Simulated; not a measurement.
# Al₂O₃: a line through a two-coordinate scan, part 2 of 2

Aim: follow the energy of Al₂O₃ (Cmc2_1, No. 36; 10 atoms in the cell) along one coordinate, engineering shear strain xy, with the other held at equal normal strain along x and y = −11.25 %.

DFT PBEsol, scalar-relativistic, plane waves, PAW. Earlier steps stand in the parts before.

### Step 9. Variant: ecutwfc 300 eV

Contents of input.yaml:

```yaml
crystal:
  lattice:
    - [4.4117398181, -2.6359240229, 0.0]
    - [4.2043685309, 2.2718631068, 0.0]
    - [0.0, 0.0, 4.9408654884]
  atoms:
    - { symbol: Al, position: [0.9926472161, 0.6717424886, 0.9311962135] }
    - { symbol: Al, position: [0.3282575114, 0.0073527839, 0.9311962135] }
    - { symbol: Al, position: [0.6717424886, 0.9926472161, 0.4311962135] }
    - { symbol: Al, position: [0.0073527839, 0.3282575114, 0.4311962135] }
    - { symbol: O, position: [0.7811670664, 0.2188329336, 0.4913481659] }
    - { symbol: O, position: [0.8984411295, 0.6588190404, 0.5869997035] }
    - { symbol: O, position: [0.3411809596, 0.1015588705, 0.5869997035] }
    - { symbol: O, position: [0.6588190404, 0.8984411295, 0.0869997035] }
    - { symbol: O, position: [0.1015588705, 0.3411809596, 0.0869997035] }
    - { symbol: O, position: [0.2188329336, 0.7811670664, 0.9913481659] }
basis:
  ecutwfc: "300 eV"
kpoints:
  mp_grid: { grid: [6, 6, 6] }
hamiltonian:
  xc: pbesol
  pseudopotentials: { kind: paw, paw: { folder: soft_1 } }
scf:
  occupations: { method: gaussian, width: 0.05 }
output:
  forces: true
  eigenvalues: true
  stress: true
```

Launch:

```
$ dft run input.yaml --threads 4 --pin off --max-ram 8192MiB --backend cpu --events-out ev --progress --plain --runs-dir out
```

The program printed, cut to the lines that bear on the results:

```text
Warning: basis.ecutwfc = 300 eV is below the records' recommended 420 eV, and the density's cutoff is lower with it unless basis.ecutrho_ratio is high enough to keep the records' density cutoff: compare with a run at a higher cutoff
Warning: <dir> the record states the generating functional pbe (its physics header spells it `PBE`), which answers neither for hamiltonian.xc's functional nor for the pbesol family's — results may be inconsistent (PPs are generated against a specific XC)
[...]
Warning: RAYON_NUM_THREADS=4 ignored (pool sized by the plan → 4); use --threads N
[...]
Pseudopotentials: kind: paw
Pseudopotential: Al, paw, valence charge 3, recommended cutoff 420 eV (normal), <dir>
Pseudopotential: O, paw, valence charge 6, recommended cutoff 420 eV (normal), <dir>
Functional definition: PBEsol
[...]
Crystal: 10 atoms, lattice volume = 104.278 Å³
Basis set: ecut = 300 eV, 1223 PW (Γ), exchange–correlation on 60×54×60 points (8 copies of the dense FFT grid, shifted against one another)
Bands: 34, of which v1, the nominal top of the filled ones, is band 24 counted from 1 (23 counted from 0)
Symmetry: 2 space group operations
[...]
k-points: 80 of 216 (time reversal used)
[...]
SCF iter   1: F=—  HF=-5477.603109 eV  |F-HF|=—  |Δ(HF+E_count)|=         —  Δρ=1.58e-1  dr2=2.50e1  ethr=3.10e-3  ⟨swp⟩=6.6  Hψ=13332  notcnv=0  defer=23
[...]
SCF iter  10: F=-5469.099637 eV  HF=-5469.099637 eV  |F-HF|=3.53e-9  |Δ(HF+E_count)|=   4.75e-8  Δρ=2.65e-6  dr2=5.95e-9  ethr=2.08e-10  ⟨swp⟩=2.5  Hψ=9166  notcnv=0
[...]
SCF converged after 10 iterations
Free energy (F): -5469.099637 eV
[...]
E sigma→0 (E₀):  -5469.099637 eV
Fermi energy:    7.139589 eV
[...]
--- Forces (eV/Å), atoms counted from 1 ---
  atom   1  Al    -1.91911556     3.27901236    -4.19294628
  atom   2  Al     6.45264833    -1.44548747    -3.94365944
  atom   3  Al    -6.45264833     1.44548747    -3.94365944
  atom   4  Al     1.91911556    -3.27901236    -4.19294628
  atom   5  O      3.18265158     3.22488752     2.52225625
  atom   6  O      2.08844609    -0.01749623     4.20556584
  atom   7  O     -0.64323619    -0.80475191     1.40876493
  atom   8  O      0.64323619     0.80475191     1.40876493
[...]
--- Stress (GPa, compression-positive) ---
      103.622944      12.013731       0.000000
       12.013736      65.666027       0.000000
        0.000000       0.000000      23.742766
  P = ⅓ Tr σ = 64.3439 GPa (643.439 kbar)
--- Band table (eV; the first three rows and the last of 80) ---
[...]
```

Run time: 1.8 s. Hardware: 4 threads of AMD EPYC 9R45 (Zen 5), shared host; peak memory 0.43 GiB.

```csv
run,ending,energy change,pressure (GPa),gap (eV),force (eV/Å),cycles,time
step 8,converged,0,64.3,5.27,7.74,10,3 s
variant,converged,+211.3 meV/atom,64.3,5.23,7.70,10,1.8 s
```

Changing the cutoff moves the energy by +211.3 meV/atom, and the gap on the mesh goes from 5.27 to 5.23 eV and the largest force goes from 7.74 to 7.70 eV/Å. The lower cutoff gives the higher energy: the smaller basis describes the state less well. The log warns that the cutoff is under what these potentials recommend, so the shift is basis error. Cost: 1.8 s against 3 s. The variant is not converged in its settings.

### Step 10. Grid point (0.0 %, −11.25 %)

Contents of input.yaml:

```yaml
crystal:
  lattice:
    - [4.3080541745, -2.4538935648, 0.0]
    - [4.3080541745, 2.4538935648, 0.0]
    - [0.0, 0.0, 4.9408654884]
  atoms:
    - { symbol: Al, position: [0.9926472161, 0.6717424886, 0.9311962135] }
    - { symbol: Al, position: [0.3282575114, 0.0073527839, 0.9311962135] }
    - { symbol: Al, position: [0.6717424886, 0.9926472161, 0.4311962135] }
    - { symbol: Al, position: [0.0073527839, 0.3282575114, 0.4311962135] }
    - { symbol: O, position: [0.7811670664, 0.2188329336, 0.4913481659] }
    - { symbol: O, position: [0.8984411295, 0.6588190404, 0.5869997035] }
    - { symbol: O, position: [0.3411809596, 0.1015588705, 0.5869997035] }
    - { symbol: O, position: [0.6588190404, 0.8984411295, 0.0869997035] }
    - { symbol: O, position: [0.1015588705, 0.3411809596, 0.0869997035] }
    - { symbol: O, position: [0.2188329336, 0.7811670664, 0.9913481659] }
basis:
  ecutwfc: 520.0
kpoints:
  mp_grid: { grid: [6, 6, 6] }
hamiltonian:
  xc: pbesol
  pseudopotentials: { kind: paw, paw: { folder: soft_1 } }
scf:
  occupations: { method: gaussian, width: 0.05 }
output:
  forces: true
  stress: true
  eigenvalues: true
```

Launch:

```
$ dft run input.yaml --threads 4 --pin off --max-ram 8192MiB --backend cpu --events-out ev --progress --plain --runs-dir out
```

The program printed, cut to the lines that bear on the results:

```text
Warning: <dir> the record states the generating functional pbe (its physics header spells it `PBE`), which answers neither for hamiltonian.xc's functional nor for the pbesol family's — results may be inconsistent (PPs are generated against a specific XC)
[...]
Warning: RAYON_NUM_THREADS=4 ignored (pool sized by the plan → 4); use --threads N
[...]
[... 4 set-up lines as earlier in the session ...]
[...]
Crystal: 10 atoms, lattice volume = 104.465 Å³
Basis set: ecut = 520 eV, 2775 PW (Γ), exchange–correlation on 80×80×80 points (8 copies of the dense FFT grid, shifted against one another)
Bands: 34, of which v1, the nominal top of the filled ones, is band 24 counted from 1 (23 counted from 0)
Symmetry: 4 space group operations
Space group: Cmc21 (ITA 36), of the structure as read, at distance tolerance 4.7e-5 Å
k-points: 52 of 216 (time reversal used)
[...]
SCF iter   9: F=-5471.639490 eV  HF=-5471.639490 eV  |F-HF|=4.50e-9  |Δ(HF+E_count)|=   4.32e-7  Δρ=2.54e-6  dr2=4.79e-9  ethr=2.08e-10  ⟨swp⟩=10.6  Hψ=8306  notcnv=0
[...]
SCF converged after 9 iterations
Free energy (F): -5471.639490 eV
[...]
E sigma→0 (E₀):  -5471.639490 eV
Fermi energy:    7.130934 eV
[...]
--- Forces (eV/Å), atoms counted from 1 ---
  atom   1  Al    -4.34921117     0.89508356    -3.84604541
  atom   2  Al     4.34921117     0.89508356    -3.84604541
  atom   3  Al    -4.34921117    -0.89508356    -3.84604541
  atom   4  Al     4.34921117    -0.89508356    -3.84604541
  atom   5  O      0.00000000     3.31024425     2.54309745
  atom   6  O      1.26081670    -0.48689321     2.57449351
  atom   7  O     -1.26081670    -0.48689321     2.57449351
  atom   8  O      1.26081670     0.48689321     2.57449351
[...]
--- Stress (GPa, compression-positive) ---
      102.731388       0.000000       0.000000
        0.000000      63.918809       0.000000
        0.000000       0.000000      22.867045
  P = ⅓ Tr σ = 63.1724 GPa (631.724 kbar)
--- Band table (eV; the first three rows and the last of 52) ---
[...]
```

Run time: 1.9 s. Hardware: 4 threads of AMD EPYC 9R45 (Zen 5), shared host; peak memory 0.56 GiB.

That is 593 meV/atom from the zero.

### Step 11. Results

What follows sums up all 2 parts.

```
engineering shear strain xy (%)  step  energy (meV/atom)  slope (meV/atom per %)  pressure (GPa)  band gap on the k-mesh (eV)  largest force on an atom (eV/Å)
                          −30.0     3               1302                     −49            82.2                         4.37                             16.3
                          −22.5     5                985                     −36            73.5                         4.81                             13.0
                          −15.0     7                765                     −23            67.7                         5.11                             10.2
                           −7.5     8                636                     −11            64.3                         5.27                              7.7
                            0.0    10                593                       0            63.2                         5.32                              5.9
                            7.5     –                636                      11            64.3                         5.27                              7.7
                           15.0     –                765                      23            67.7                         5.11                             10.2
                           22.5     –                985                      36            73.5                         4.81                             13.0
                           30.0     –               1302                      49            82.2                         4.37                             16.3
```

Energies count from the relaxed crystal. Rows without a step come from runs not printed here or follow by symmetry. Slopes come from the forces (and the stress, where the cell changes), not from differences of energies.

```csv
run,outcome
"step 4, run with symmetry.detect false, ecutwfc 550 eV, chi_scale 0.3 (against step 3)",-0.2 meV/atom
"step 6, run with ecutwfc 40.4 Ry, mixing.algorithm anderson, mixing.beta 0.7, mixing.ndim 2 (against step 5)",-0.2 meV/atom
"step 9, run with ecutwfc 300 eV (against step 8)",+211.3 meV/atom; the gap on the mesh goes from 5.27 to 5.23 eV; the largest force goes from 7.74 to 7.70 eV/Å
```

What this shows: Along the line the energy is lowest at 0.0 %, 593 meV/atom from the zero. Energies and slopes round the minimum, fitted together, put the minimum at 0.00 %, with a curvature of about 1.5 meV/atom per %². Divided by the reference volume, that is a stiffness of about 180 GPa for this pattern of strain, with the ions clamped. The highest point computed, at −30.0 %, lies 709 meV/atom above the lowest. This is one cut through a surface in two coordinates; the map's lowest point lies off it. With the other coordinates free, the energies away from the reference would be the same or lower. Where forces pass 15 eV/Å atoms stand far too close, the PAW spheres overlap strongly and those numbers are rough.

These are semilocal Kohn-Sham gaps, which aren't the measured quantity. Such gaps usually fall short of the measured ones.
